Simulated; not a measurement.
## Molecular dynamics of Sr4H15O12, charge -1

Input:

```yaml
accuracy: low
crystal:
  lattice:
    - [-3.664073, -6.621479, 0.0]
    - [3.664073, -6.621479, 0.0]
    - [-0.002558, 0.0, 6.122743]
  atoms:
    - { symbol: Sr, position: [0.64388958, 0.6370363, 0.37025906] }
    - { symbol: Sr, position: [0.36061956, 0.37505866, 0.61556828] }
    - { symbol: H, position: [0.66788737, 0.47935318, 0.89840861] }
    - { symbol: H, position: [0.96752962, 0.17551666, 0.83642589] }
    - { symbol: H, position: [0.96279629, 0.7359993, 0.08995633] }
    - { symbol: H, position: [0.90723179, 0.50478042, 0.05068454] }
    - { symbol: H, position: [0.21227614, 0.71400129, 0.93460484] }
    - { symbol: H, position: [0.94765131, 0.46811024, 0.73514912] }
    - { symbol: H, position: [0.21297393, 0.66507753, 0.25496309] }
    - { symbol: O, position: [0.54781574, 0.5815466, 0.80512317] }
    - { symbol: O, position: [0.2864686, 0.26634899, 0.26571886] }
    - { symbol: O, position: [0.87170892, 0.40286978, 0.05548654] }
    - { symbol: O, position: [0.15407294, 0.62537231, 0.94622478] }
    - { symbol: O, position: [0.96063868, 0.49848073, 0.58160094] }
    - { symbol: O, position: [0.2268804, 0.71043507, 0.40678507] }
    - { symbol: Sr, position: [0.11456373, 0.10784236, 0.37637812] }
    - { symbol: Sr, position: [0.88983515, 0.87251776, 0.64182203] }
    - { symbol: H, position: [0.19760931, 0.98639738, 0.88207891] }
    - { symbol: H, position: [0.49606613, 0.70506807, 0.9009695] }
    - { symbol: H, position: [0.72682192, 0.95858016, 0.08552574] }
    - { symbol: H, position: [0.29025626, 0.30581585, 0.12187246] }
    - { symbol: H, position: [0.38595038, 1.00901181, 0.08698928] }
    - { symbol: H, position: [0.58122954, 0.27222081, 1.04651517] }
    - { symbol: H, position: [0.48734547, 0.9108281, 0.7448937] }
    - { symbol: H, position: [0.6837151, 0.19781934, 0.27572567] }
    - { symbol: O, position: [0.07811673, 0.05683961, 0.75860559] }
    - { symbol: O, position: [0.81735878, 0.8104001, 0.16115038] }
    - { symbol: O, position: [0.36517372, 0.90374732, 0.03029262] }
    - { symbol: O, position: [0.62730454, 0.15673239, 0.95048438] }
    - { symbol: O, position: [0.4937529, 0.95288764, 0.59277101] }
    - { symbol: O, position: [0.72599545, 0.24362364, 0.41952623] }
total_charge: -1
basis:
  ecutwfc: 420.0
kpoints:
  mp_grid: { grid: [2, 2, 2] }
hamiltonian:
  xc: lda
scf:
  occupations: { method: fermi_dirac, width: 0.05 }
  lower_state_search: "off"
md:
  timestep: 5.0
  n_steps: 30
  ensemble: nvt_nose_hoover
  temperature: 650.0
  initial_velocities: maxwell_boltzmann
  seed: 125672
  nose_hoover: { tau: 200.0, chain_length: 3 }
```

Command:

```bash
$ dft run input.yaml --threads 1 --pin off --max-ram 3072MiB --backend cpu --events-out ev --progress --plain --runs-dir out
```

It goes on from the last frame of an earlier run, with new velocities.

Output, in part (one step line in 2):

```
md step     0: t =     0.00 fs  T =   650.0 K  F+E_penalty+E_count = -20687.23169048 eV  E_kin = 2.520570 eV  conserved = -20684.71112050 eV  (10 SCF iters)
md step     2: t =    10.00 fs  T = 7030649.6 K  F+E_penalty+E_count = -20093.50062581 eV  E_kin = 27263.452848 eV  conserved = 120924.88202021 eV  (24 SCF iters)
md step     4: t =    20.00 fs  T = 438903.1 K  F+E_penalty+E_count = -20630.50779995 eV  E_kin = 1701.978279 eV  conserved = 327863.16883769 eV  (14 SCF iters)
md step     6: t =    30.00 fs  T = 3982019.9 K  F+E_penalty+E_count = -20594.32904977 eV  E_kin = 15441.476710 eV  conserved = 1842843.70777981 eV  (23 SCF iters)
md step     8: t =    40.00 fs  T = 196517.7 K  F+E_penalty+E_count = -20604.45268069 eV  E_kin = 762.056232 eV  conserved = 1848448.82114313 eV  (19 SCF iters)
md step    10: t =    50.00 fs  T = 1739870.5 K  F+E_penalty+E_count = -20408.43401769 eV  E_kin = 6746.869760 eV  conserved = 1901233.39475729 eV  (19 SCF iters)
md step    12: t =    60.00 fs  T = 118283.1 K  F+E_penalty+E_count = -20627.53584535 eV  E_kin = 458.678050 eV  conserved = 1962644.66713225 eV  (16 SCF iters)
md step    14: t =    70.00 fs  T = 1666050.2 K  F+E_penalty+E_count = -20468.58893143 eV  E_kin = 6460.609590 eV  conserved = 2064999.84825034 eV  (17 SCF iters)
md step    16: t =    80.00 fs  T = 179935.5 K  F+E_penalty+E_count = -20554.86867519 eV  E_kin = 697.753694 eV  conserved = 2068976.41370222 eV  (15 SCF iters)
md step    18: t =    90.00 fs  T = 63375.1 K  F+E_penalty+E_count = -20580.42887526 eV  E_kin = 245.755844 eV  conserved = 2070090.09567208 eV  (15 SCF iters)
md step    20: t =   100.00 fs  T = 1096194.2 K  F+E_penalty+E_count = -20607.92046166 eV  E_kin = 4250.821731 eV  conserved = 2104639.43539719 eV  (18 SCF iters)
md step    22: t =   110.00 fs  T = 251610.3 K  F+E_penalty+E_count = -20590.94392546 eV  E_kin = 975.694350 eV  conserved = 2107963.59350904 eV  (16 SCF iters)
md step    24: t =   120.00 fs  T = 428297.7 K  F+E_penalty+E_count = -20498.38260108 eV  E_kin = 1660.852918 eV  conserved = 2115654.19754050 eV  (18 SCF iters)
md step    26: t =   130.00 fs  T = 1376612.7 K  F+E_penalty+E_count = -20382.55341375 eV  E_kin = 5338.228742 eV  conserved = 2185951.72032618 eV  (21 SCF iters)
md step    28: t =   140.00 fs  T = 927182.7 K  F+E_penalty+E_count = -20377.92057495 eV  E_kin = 3595.429237 eV  conserved = 2202877.14853841 eV  (20 SCF iters)
md step    30: t =   150.00 fs  T = 1685585.9 K  F+E_penalty+E_count = -20591.40126208 eV  E_kin = 6536.364976 eV  conserved = 2345643.69819821 eV  (17 SCF iters)
```

The run went to its last step. The conserved energy changed by up to 7.6e+07 meV per atom, so the integration failed: the time step of 5 fs is too long for the fastest motions that this run met, and the later frames carry no physical meaning.

Mean squared displacements from the first frame to the last, about the centre of mass: Sr 27.01 Å², H 55455.48 Å², O 281.80 Å².

Last frame:

```xyz
31
Lattice="-3.6641 -6.6215 0.0000 3.6641 -6.6215 0.0000 -0.0026 0.0000 6.1227" Properties=species:S:1:pos:R:3
Sr 3.707 -13.741 6.267
Sr -1.750 -5.954 2.772
H -54.016 -13.975 72.078
H 19.392 84.099 12.636
H -1.810 14.813 75.848
H -75.006 -121.128 -44.226
H -11.327 14.926 34.222
H -99.214 -167.236 88.137
H 14.921 -27.125 48.347
O 6.773 -6.314 -4.800
O 4.163 -5.446 13.154
O 24.953 -1.169 -4.338
O 16.265 -8.693 5.413
O -10.521 -13.136 1.569
O 18.422 -9.915 34.411
Sr -4.872 1.604 -1.148
Sr 0.097 -11.550 4.280
H 1.477 -3.193 7.836
H -46.873 -116.109 -28.164
H -9.986 -21.645 13.658
H -544.823 401.133 -451.472
H -17.566 51.970 20.670
H 126.599 116.787 157.077
H 2.027 28.910 -18.225
H 8.241 10.240 -40.250
O 9.983 11.010 6.541
O -0.343 -12.641 2.328
O 0.290 -8.861 -3.746
O -10.256 -11.951 -10.181
O 1.811 -13.280 0.171
O -2.865 -7.578 2.929
```

Time of the run: 13 min on 1 thread of Arm Neoverse V2, on a shared host, peak memory 0.63 GiB.
